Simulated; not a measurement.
# InTe: LDA, GGA and meta-GGA on one cell

Aim: hold the geometry of InTe and change the functional (LDA, PBEsol, r²SCAN), with LAPW and PAW, to see how pressure and electronic structure move. Some runs scale the volume too.

Program: an electronic-structure code. Level of theory: DFT, scalar-relativistic, functionals as named in each step. These are calculated values, not measurements.

## Step 1: The system as given

The structure is cubic, space group Fm-3m (No. 225). Conventional cell: a = 5.770 Å, b = 5.770 Å, c = 5.770 Å, α = 90.00°, β = 90.00°, γ = 90.00°. Around In (site symmetry m-3m) lie 6 Te at 2.88 Å. Te (site symmetry m-3m) is surrounded by 6 In at 2.88 Å.

As a file:

```
In Te
1.0
     0.00000    2.88500    2.88500
     2.88500    0.00000    2.88500
     2.88500    2.88500    0.00000
In Te
1 1
Direct
  0.00000 0.00000 0.00000
  0.50000 0.50000 0.50000
```

Atoms are numbered in the order of the input: In1, Te2.

## Step 2: LDA, LAPW

input.yaml

```yaml
crystal:
  lattice:
    - [0.0, 2.885, 2.885]
    - [2.885, 0.0, 2.885]
    - [2.885, 2.885, 0.0]
  atoms:
    - { symbol: In, position: [0.0, 0.0, 0.0] }
    - { symbol: Te, position: [0.5, 0.5, 0.5] }
kpoints:
  mp_grid: { grid: [10, 10, 10] }
  band_path:
    path:
      - [0.0, 0.0, 0.0]
      - [0.5, 0.0, 0.5]
      - [0.625, 0.25, 0.625]
      - [0.375, 0.375, 0.75]
      - [0.0, 0.0, 0.0]
      - [0.5, 0.5, 0.5]
      - [0.5, 0.25, 0.75]
      - [0.5, 0.0, 0.5]
    npoints: 5
scf:
  occupations: { method: fermi_dirac, width: 0.03 }
hamiltonian:
  xc: lda
  pseudopotentials: { kind: all_electron, lapw: { basis_error: 0.0005 } }
output:
  forces: true
  stress: true
  eigenvalues: true
```

Log, shortened:

```text
LAPW: plane waves up to 8.173 Å⁻¹, error target 5.0e-4 eV per atom; small_component_spin mean_spin; In in spheres of 1.454 Å, 21 of its electrons in bands, Dirac shells []; Te in spheres of 1.431 Å, 24 of its electrons in bands, Dirac shells []
[...]
Pseudopotentials: kind: all_electron
Pseudopotential: In, LAPW, valence charge 21, Koelling and Harmon's equation, gaussian nucleus
Pseudopotential: Te, LAPW, valence charge 24, Koelling and Harmon's equation, gaussian nucleus
Functional definition: SPW92
[...]
Crystal: 2 atoms, lattice volume = 48.025 Å³
Basis set: ecut = 254.4999489288727 eV, 459 PW (Γ), exchange–correlation at level 2
Bands: 27, of which v1, the nominal top of the filled ones, is band 23 counted from 1 (22 counted from 0)
Symmetry: 48 space group operations
Space group: Fm-3m (ITA 225), of the structure as read, at distance tolerance 3.6e-5 Å
k-points: 47 of 1000
[...]
SCF iter   1: F=—  HF=-344637.591172 eV  |F-HF|=—  |Δ(HF+E_count)|=         —  Δρ=1.42e-2  dr2=1.36e-1  ethr=3.02e-4  ⟨swp⟩=3.0  Hψ=8355  notcnv=0
[...]
SCF iter   6: F=-344637.523089 eV  HF=-344637.523089 eV  |F-HF|=6.68e-8  |Δ(HF+E_count)|=   2.90e-8  Δρ=5.75e-6  dr2=1.51e-8  ethr=3.57e-10  ⟨swp⟩=2.9  Hψ=3841  notcnv=0
[...]
NSCF: frozen V_eff on 36 k-points
SCF converged after 6 iterations
Free energy (F): -344637.523089 eV
[...]
E sigma→0 (E₀):  -344637.522686 eV
Entropy (-TS):   -0.000807 eV (-0.403 meV/atom)
Fermi energy:    16.310652 eV
[...]
--- Forces (eV/Å), atoms counted from 1 ---
  atom   1  In    -0.00000000     0.00000000     0.00000000
  atom   2  Te     0.00000000    -0.00000000    -0.00000000
[...]
--- Stress (GPa, compression-positive) ---
       13.418671       0.000000      -0.000000
        0.000000      13.418671       0.000000
       -0.000000       0.000000      13.418671
  P = ⅓ Tr σ = 13.4187 GPa (134.187 kbar)
--- Band table (eV; the first three rows and the last of 47) ---
  k-point 0: bands = ["-143.4163", "-99.4441", "-93.6403", "-93.6403", "-93.6403", "-58.0471", "-58.0471", "-58.0471", "-21.2692", "-21.2692", "-21.2566", "-21.2566", "-21.2566", "1.0725", "1.0725", "1.1143", "1.1143", "1.1143", "1.8913", "14.1066", "14.1066", "14.1066", "14.7431", [...]
[...]
```

Wall time 18 s (1 thread, shared host).

This run gives: pressure 13.42 GPa; no gap.

## Step 3: LDA, PAW

Edit input.yaml of step 2 so:

```diff
@@ -25,3 +25,3 @@
   xc: lda
-  pseudopotentials: { kind: all_electron, lapw: { basis_error: 0.0005 } }
+  pseudopotentials: { kind: paw }
 output:
@@ -30 +30,2 @@
   eigenvalues: true
+  efg: { contact_densities: true }
```

Log, shortened:

```text
In, Te: output.efg is read without spin–orbit coupling, which moves field gradients at and beside such atoms by some per cent and up to a factor of two; PAW files take it under magnetization.noncollinear and magnetization.spin_orbit
[...]
Pseudopotentials: kind: paw
Pseudopotential: In, paw, valence charge 13, recommended cutoff 420 eV (normal)
Pseudopotential: Te, paw, valence charge 16, recommended cutoff 420 eV (normal)
Functional definition: SPW92
[...]
Crystal: 2 atoms, lattice volume = 48.025 Å³
Basis set: ecut = 420 eV, 941 PW (Γ)
Bands: 19, of which v1, the nominal top of the filled ones, is band 15 counted from 1 (14 counted from 0)
Symmetry: 48 space group operations
Space group: Fm-3m (ITA 225), of the structure as read, at distance tolerance 3.6e-5 Å
k-points: 47 of 1000
[...]
  atom   1  In    -0.00000000     0.00000000     0.00000000
  atom   2  Te     0.00000000    -0.00000000     0.00000000
[...]
--- Stress (GPa, compression-positive) ---
       13.388177      -0.000000       0.000000
        0.000000      13.388177       0.000000
        0.000000       0.000000      13.388177
  P = ⅓ Tr σ = 13.3882 GPa (133.882 kbar)
--- PAW observables at the nuclei: V_zz in 10²¹ V/m², potentials from the cell's mean, atoms counted from 1 ---
  atom   1  In V_zz =    +0.000000   η = 0.0000   by run symmetry: forbidden
            electrostatic potential = -7942.569673 V   contact ρ = 1128518.849373 e/Å³
  atom   2  Te V_zz =    +0.000000   η = 0.0000   by run symmetry: forbidden
            electrostatic potential = -8652.487084 V   contact ρ = 1462963.520464 e/Å³
--- Band table (eV; the first three rows and the last of 47) ---
  k-point 0: bands = ["-24.5012", "-24.5012", "-24.4891", "-24.4891", "-24.4891", "-2.1433", "-2.1433", "-2.1019", "-2.1019", "-2.1019", "-1.3237", "10.8916", "10.8916", "10.8916", "11.5271", "18.3883", "18.3883", "18.3883", "18.5983"]
[...]
```

It took 5.5 s on 1 thread, shared host.

This run gives: pressure 13.39 GPa; no gap.

## Step 4: LDA, LAPW, volume × 0.96

input.yaml

```yaml
crystal:
  lattice:
    - [0.0, 2.8460087338, 2.8460087338]
    - [2.8460087338, 0.0, 2.8460087338]
    - [2.8460087338, 2.8460087338, 0.0]
  atoms:
    - { symbol: In, position: [0.0, 0.0, 0.0] }
    - { symbol: Te, position: [0.5, 0.5, 0.5] }
kpoints:
  mp_grid: { grid: [10, 10, 10] }
scf:
  occupations: { method: fermi_dirac, width: 0.03 }
hamiltonian:
  xc: lda
  pseudopotentials: { kind: all_electron, lapw: { basis_error: 0.0005 } }
output:
  forces: true
  stress: true
  eigenvalues: true
```

Log, shortened:

```text
LAPW: plane waves up to 8.314 Å⁻¹, error target 5.0e-4 eV per atom; small_component_spin mean_spin; In in spheres of 1.433 Å, 21 of its electrons in bands, Dirac shells []; Te in spheres of 1.413 Å, 24 of its electrons in bands, Dirac shells []
[...]
Pseudopotentials: kind: all_electron
Pseudopotential: In, LAPW, valence charge 21, Koelling and Harmon's equation, gaussian nucleus
Pseudopotential: Te, LAPW, valence charge 24, Koelling and Harmon's equation, gaussian nucleus
Functional definition: SPW92
[...]
Crystal: 2 atoms, lattice volume = 46.104 Å³
Basis set: ecut = 263.3279179668201 eV, 459 PW (Γ), exchange–correlation at level 2
Bands: 27, of which v1, the nominal top of the filled ones, is band 23 counted from 1 (22 counted from 0)
Symmetry: 48 space group operations
Space group: Fm-3m (ITA 225), of the structure as read, at distance tolerance 3.6e-5 Å
k-points: 47 of 1000
[...]
SCF iter   1: F=—  HF=-344637.402911 eV  |F-HF|=—  |Δ(HF+E_count)|=         —  Δρ=1.49e-2  dr2=1.39e-1  ethr=3.08e-4  ⟨swp⟩=3.0  Hψ=8324  notcnv=0
[...]
SCF iter   6: F=-344637.332647 eV  HF=-344637.332647 eV  |F-HF|=6.96e-8  |Δ(HF+E_count)|=   1.02e-8  Δρ=6.01e-6  dr2=1.54e-8  ethr=3.00e-10  ⟨swp⟩=2.9  Hψ=3854  notcnv=0
[...]
SCF converged after 6 iterations
Free energy (F): -344637.332647 eV
[...]
E sigma→0 (E₀):  -344637.332134 eV
Entropy (-TS):   -0.001026 eV (-0.513 meV/atom)
Fermi energy:    17.273531 eV
[...]
--- Forces (eV/Å), atoms counted from 1 ---
  atom   1  In     0.00000000     0.00000000     0.00000000
  atom   2  Te     0.00000000    -0.00000000    -0.00000000
[...]
--- Stress (GPa, compression-positive) ---
       18.526742       0.000000       0.000000
        0.000000      18.526742      -0.000000
        0.000000      -0.000000      18.526742
  P = ⅓ Tr σ = 18.5267 GPa (185.267 kbar)
--- Band table (eV; the first three rows and the last of 47) ---
[... band rows left out ...]
[...]
```

It took 15 s on 1 thread, shared host.

Read from it: pressure 18.53 GPa; no gap.

## Step 5: LDA, PAW, volume × 0.96

Edit input.yaml of step 4 so:

```diff
@@ -14,3 +14,3 @@
   xc: lda
-  pseudopotentials: { kind: all_electron, lapw: { basis_error: 0.0005 } }
+  pseudopotentials: { kind: paw }
 output:
@@ -19 +19,2 @@
   eigenvalues: true
+  efg: { contact_densities: true }
```

Log, shortened:

```text
In, Te: output.efg is read without spin–orbit coupling, which moves field gradients at and beside such atoms by some per cent and up to a factor of two; PAW files take it under magnetization.noncollinear and magnetization.spin_orbit
[...]
Pseudopotentials: kind: paw
Pseudopotential: In, paw, valence charge 13, recommended cutoff 420 eV (normal)
Pseudopotential: Te, paw, valence charge 16, recommended cutoff 420 eV (normal)
Functional definition: SPW92
[...]
Crystal: 2 atoms, lattice volume = 46.104 Å³
Basis set: ecut = 420 eV, 893 PW (Γ)
Bands: 19, of which v1, the nominal top of the filled ones, is band 15 counted from 1 (14 counted from 0)
Symmetry: 48 space group operations
Space group: Fm-3m (ITA 225), of the structure as read, at distance tolerance 3.6e-5 Å
k-points: 47 of 1000
[...]
  atom   1  In     0.00000000     0.00000000     0.00000000
  atom   2  Te     0.00000000    -0.00000000    -0.00000000
[...]
--- Stress (GPa, compression-positive) ---
       18.494427      -0.000000       0.000000
       -0.000000      18.494427      -0.000000
       -0.000000       0.000000      18.494427
  P = ⅓ Tr σ = 18.4944 GPa (184.944 kbar)
--- PAW observables at the nuclei: V_zz in 10²¹ V/m², potentials from the cell's mean, atoms counted from 1 ---
  atom   1  In V_zz =    -0.000000   η = 0.0000   by run symmetry: forbidden
            electrostatic potential = -7943.431729 V   contact ρ = 1128518.788661 e/Å³
  atom   2  Te V_zz =    -0.000000   η = 0.0000   by run symmetry: forbidden
            electrostatic potential = -8653.333495 V   contact ρ = 1462962.727472 e/Å³
--- Band table (eV; the first three rows and the last of 47) ---
  k-point 0: bands = ["-23.8344", "-23.8344", "-23.8199", "-23.8199", "-23.8199", "-1.4855", "-1.4855", "-1.4410", "-1.4410", "-1.4410", "-0.9189", "11.5837", "11.5837", "11.5837", "12.5758", "19.1367", "19.1367", "19.1367", "19.4681"]
[...]
```

Wall time 4.5 s (1 thread, shared host).

In short: pressure 18.49 GPa; no gap.

## Step 6: PBEsol, LAPW

input.yaml

```yaml
crystal:
  lattice:
    - [0.0, 2.885, 2.885]
    - [2.885, 0.0, 2.885]
    - [2.885, 2.885, 0.0]
  atoms:
    - { symbol: In, position: [0.0, 0.0, 0.0] }
    - { symbol: Te, position: [0.5, 0.5, 0.5] }
kpoints:
  mp_grid: { grid: [10, 10, 10] }
  band_path:
    path:
      - [0.0, 0.0, 0.0]
      - [0.5, 0.0, 0.5]
      - [0.625, 0.25, 0.625]
      - [0.375, 0.375, 0.75]
      - [0.0, 0.0, 0.0]
      - [0.5, 0.5, 0.5]
      - [0.5, 0.25, 0.75]
      - [0.5, 0.0, 0.5]
    npoints: 5
scf:
  occupations: { method: fermi_dirac, width: 0.03 }
hamiltonian:
  xc: pbesol
  pseudopotentials: { kind: all_electron, lapw: { basis_error: 0.0005 } }
output:
  forces: true
  stress: true
  eigenvalues: true
```

Log, shortened:

```text
LAPW: plane waves up to 8.169 Å⁻¹, error target 5.0e-4 eV per atom; small_component_spin mean_spin; In in spheres of 1.454 Å, 21 of its electrons in bands, Dirac shells []; Te in spheres of 1.431 Å, 24 of its electrons in bands, Dirac shells []
[...]
Pseudopotentials: kind: all_electron
Pseudopotential: In, LAPW, valence charge 21, Koelling and Harmon's equation, gaussian nucleus
Pseudopotential: Te, LAPW, valence charge 24, Koelling and Harmon's equation, gaussian nucleus
Functional definition: PBEsol
[...]
Crystal: 2 atoms, lattice volume = 48.025 Å³
Basis set: ecut = 254.2655393738241 eV, 459 PW (Γ), exchange–correlation at level 2
Bands: 27, of which v1, the nominal top of the filled ones, is band 23 counted from 1 (22 counted from 0)
Symmetry: 48 space group operations
Space group: Fm-3m (ITA 225), of the structure as read, at distance tolerance 3.6e-5 Å
k-points: 47 of 1000
[...]
SCF iter   1: F=—  HF=-344779.737218 eV  |F-HF|=—  |Δ(HF+E_count)|=         —  Δρ=1.38e-2  dr2=1.26e-1  ethr=2.79e-4  ⟨swp⟩=3.0  Hψ=8383  notcnv=0
[...]
SCF iter   7: F=-344779.678174 eV  HF=-344779.678174 eV  |F-HF|=3.03e-9  |Δ(HF+E_count)|=   3.21e-8  Δρ=2.43e-6  dr2=1.66e-9  ethr=5.57e-11  ⟨swp⟩=2.8  Hψ=3765  notcnv=0
[...]
NSCF: frozen V_eff on 36 k-points
SCF converged after 7 iterations
Free energy (F): -344779.678174 eV
[...]
E sigma→0 (E₀):  -344779.677769 eV
Entropy (-TS):   -0.000810 eV (-0.405 meV/atom)
Fermi energy:    16.529891 eV
[...]
--- Forces (eV/Å), atoms counted from 1 ---
  atom   1  In     0.00000000    -0.00000000    -0.00000000
  atom   2  Te     0.00000000    -0.00000000    -0.00000000
[...]
--- Stress (GPa, compression-positive) ---
       15.615275       0.000000       0.000000
        0.000000      15.615275      -0.000000
        0.000000      -0.000000      15.615275
  P = ⅓ Tr σ = 15.6153 GPa (156.153 kbar)
--- Band table (eV; the first three rows and the last of 47) ---
[... band rows left out ...]
[...]
```

Run time: 19 s. Hardware: 1 thread, shared host.

Result: pressure 15.62 GPa; no gap.

## Step 7: PBEsol, PAW

Edit input.yaml of step 6 so:

```diff
@@ -25,3 +25,3 @@
   xc: pbesol
-  pseudopotentials: { kind: all_electron, lapw: { basis_error: 0.0005 } }
+  pseudopotentials: { kind: paw }
 output:
@@ -30 +30,2 @@
   eigenvalues: true
+  efg: { contact_densities: true }
```

Log, shortened:

```text
In, Te: output.efg is read without spin–orbit coupling, which moves field gradients at and beside such atoms by some per cent and up to a factor of two; PAW files take it under magnetization.noncollinear and magnetization.spin_orbit
[...]
Pseudopotentials: kind: paw
Pseudopotential: In, paw, valence charge 13, recommended cutoff 420 eV (normal)
Pseudopotential: Te, paw, valence charge 16, recommended cutoff 420 eV (normal)
Functional definition: PBEsol
[...]
Crystal: 2 atoms, lattice volume = 48.025 Å³
Basis set: ecut = 420 eV, 941 PW (Γ), exchange–correlation on 60×60×60 points (8 copies of the dense FFT grid, shifted against one another)
Bands: 19, of which v1, the nominal top of the filled ones, is band 15 counted from 1 (14 counted from 0)
Symmetry: 48 space group operations
Space group: Fm-3m (ITA 225), of the structure as read, at distance tolerance 3.6e-5 Å
k-points: 47 of 1000
[...]
  atom   1  In    -0.00000000     0.00000000    -0.00000000
  atom   2  Te     0.00000000    -0.00000000    -0.00000000
[...]
--- Stress (GPa, compression-positive) ---
       15.597256      -0.000000      -0.000000
       -0.000000      15.597256      -0.000000
        0.000000      -0.000000      15.597256
  P = ⅓ Tr σ = 15.5973 GPa (155.973 kbar)
--- PAW observables at the nuclei: V_zz in 10²¹ V/m², potentials from the cell's mean, atoms counted from 1 ---
  atom   1  In V_zz =    +0.000000   η = 0.0000   by run symmetry: forbidden
            electrostatic potential = -7942.725450 V   contact ρ = 1131406.989453 e/Å³
  atom   2  Te V_zz =    +0.000000   η = 0.0000   by run symmetry: forbidden
            electrostatic potential = -8652.500741 V   contact ρ = 1466658.084471 e/Å³
--- Band table (eV; the first three rows and the last of 47) ---
  k-point 0: bands = ["-24.3662", "-24.3662", "-24.3552", "-24.3552", "-24.3552", "-1.9621", "-1.9621", "-1.9215", "-1.9215", "-1.9215", "-1.1188", "11.0739", "11.0739", "11.0739", "11.8616", "18.4695", "18.4695", "18.4695", "18.8350"]
[...]
```

Run time: 6.1 s. Hardware: 1 thread, shared host.

Read from it: pressure 15.60 GPa; no gap.

## Step 8: PBEsol, LAPW, volume × 1.04

input.yaml

```yaml
crystal:
  lattice:
    - [0.0, 2.92296488, 2.92296488]
    - [2.92296488, 0.0, 2.92296488]
    - [2.92296488, 2.92296488, 0.0]
  atoms:
    - { symbol: In, position: [0.0, 0.0, 0.0] }
    - { symbol: Te, position: [0.5, 0.5, 0.5] }
kpoints:
  mp_grid: { grid: [10, 10, 10] }
scf:
  occupations: { method: fermi_dirac, width: 0.03 }
hamiltonian:
  xc: pbesol
  pseudopotentials: { kind: all_electron, lapw: { basis_error: 0.0005 } }
output:
  forces: true
  stress: true
  eigenvalues: true
```

Log, shortened:

```text
LAPW: plane waves up to 8.036 Å⁻¹, error target 5.0e-4 eV per atom; small_component_spin mean_spin; In in spheres of 1.474 Å, 21 of its electrons in bands, Dirac shells []; Te in spheres of 1.449 Å, 24 of its electrons in bands, Dirac shells []
[...]
Pseudopotentials: kind: all_electron
Pseudopotential: In, LAPW, valence charge 21, Koelling and Harmon's equation, gaussian nucleus
Pseudopotential: Te, LAPW, valence charge 24, Koelling and Harmon's equation, gaussian nucleus
Functional definition: PBEsol
[...]
Crystal: 2 atoms, lattice volume = 49.946 Å³
Basis set: ecut = 246.02970615719627 eV, 411 PW (Γ), exchange–correlation at level 2
Bands: 27, of which v1, the nominal top of the filled ones, is band 23 counted from 1 (22 counted from 0)
Symmetry: 48 space group operations
Space group: Fm-3m (ITA 225), of the structure as read, at distance tolerance 3.7e-5 Å
k-points: 47 of 1000
[...]
SCF iter   1: F=—  HF=-344779.896767 eV  |F-HF|=—  |Δ(HF+E_count)|=         —  Δρ=1.32e-2  dr2=1.26e-1  ethr=2.79e-4  ⟨swp⟩=3.0  Hψ=8376  notcnv=0
[...]
SCF iter   7: F=-344779.838639 eV  HF=-344779.838639 eV  |F-HF|=3.67e-9  |Δ(HF+E_count)|=   3.41e-8  Δρ=2.48e-6  dr2=1.85e-9  ethr=5.50e-11  ⟨swp⟩=2.8  Hψ=3760  notcnv=0
[...]
SCF converged after 7 iterations
Free energy (F): -344779.838639 eV
[...]
E sigma→0 (E₀):  -344779.838206 eV
Entropy (-TS):   -0.000866 eV (-0.433 meV/atom)
Fermi energy:    15.634448 eV
[...]
--- Forces (eV/Å), atoms counted from 1 ---
  atom   1  In     0.00000000     0.00000000     0.00000000
  atom   2  Te     0.00000000    -0.00000000    -0.00000000
[...]
--- Stress (GPa, compression-positive) ---
       11.302795       0.000000      -0.000000
        0.000000      11.302795       0.000000
       -0.000000       0.000000      11.302795
  P = ⅓ Tr σ = 11.3028 GPa (113.028 kbar)
--- Band table (eV; the first three rows and the last of 47) ---
[... band rows left out ...]
[...]
```

It took 15 s on 1 thread, shared host.

This run gives: pressure 11.30 GPa; no gap.

## Step 9: PBEsol, PAW, volume × 1.04

Edit input.yaml of step 8 so:

```diff
@@ -14,3 +14,3 @@
   xc: pbesol
-  pseudopotentials: { kind: all_electron, lapw: { basis_error: 0.0005 } }
+  pseudopotentials: { kind: paw }
 output:
@@ -19 +19,2 @@
   eigenvalues: true
+  efg: { contact_densities: true }
```

Log, shortened:

```text
In, Te: output.efg is read without spin–orbit coupling, which moves field gradients at and beside such atoms by some per cent and up to a factor of two; PAW files take it under magnetization.noncollinear and magnetization.spin_orbit
[...]
Pseudopotentials: kind: paw
Pseudopotential: In, paw, valence charge 13, recommended cutoff 420 eV (normal)
Pseudopotential: Te, paw, valence charge 16, recommended cutoff 420 eV (normal)
Functional definition: PBEsol
[...]
Crystal: 2 atoms, lattice volume = 49.946 Å³
Basis set: ecut = 420 eV, 941 PW (Γ), exchange–correlation on 60×60×60 points (8 copies of the dense FFT grid, shifted against one another)
Bands: 19, of which v1, the nominal top of the filled ones, is band 15 counted from 1 (14 counted from 0)
Symmetry: 48 space group operations
Space group: Fm-3m (ITA 225), of the structure as read, at distance tolerance 3.7e-5 Å
k-points: 47 of 1000
[...]
  atom   1  In    -0.00000000     0.00000000     0.00000000
  atom   2  Te     0.00000000     0.00000000     0.00000000
[...]
--- Stress (GPa, compression-positive) ---
       11.285120      -0.000000      -0.000000
        0.000000      11.285120      -0.000000
        0.000000      -0.000000      11.285120
  P = ⅓ Tr σ = 11.2851 GPa (112.851 kbar)
--- PAW observables at the nuclei: V_zz in 10²¹ V/m², potentials from the cell's mean, atoms counted from 1 ---
  atom   1  In V_zz =    -0.000000   η = 0.0000   by run symmetry: forbidden
            electrostatic potential = -7941.927624 V   contact ρ = 1131407.281216 e/Å³
  atom   2  Te V_zz =    +0.000000   η = 0.0000   by run symmetry: forbidden
            electrostatic potential = -8651.720804 V   contact ρ = 1466659.003599 e/Å³
--- Band table (eV; the first three rows and the last of 47) ---
  k-point 0: bands = ["-24.9835", "-24.9835", "-24.9744", "-24.9744", "-24.9744", "-2.5788", "-2.5788", "-2.5416", "-2.5416", "-2.5416", "-1.4951", "10.4350", "10.4350", "10.4350", "10.8991", "17.7811", "17.7811", "17.7811", "18.0273"]
[...]
```

It took 5 s on 1 thread, shared host.

This run gives: pressure 11.29 GPa; no gap.

[end of part 1 of 2]
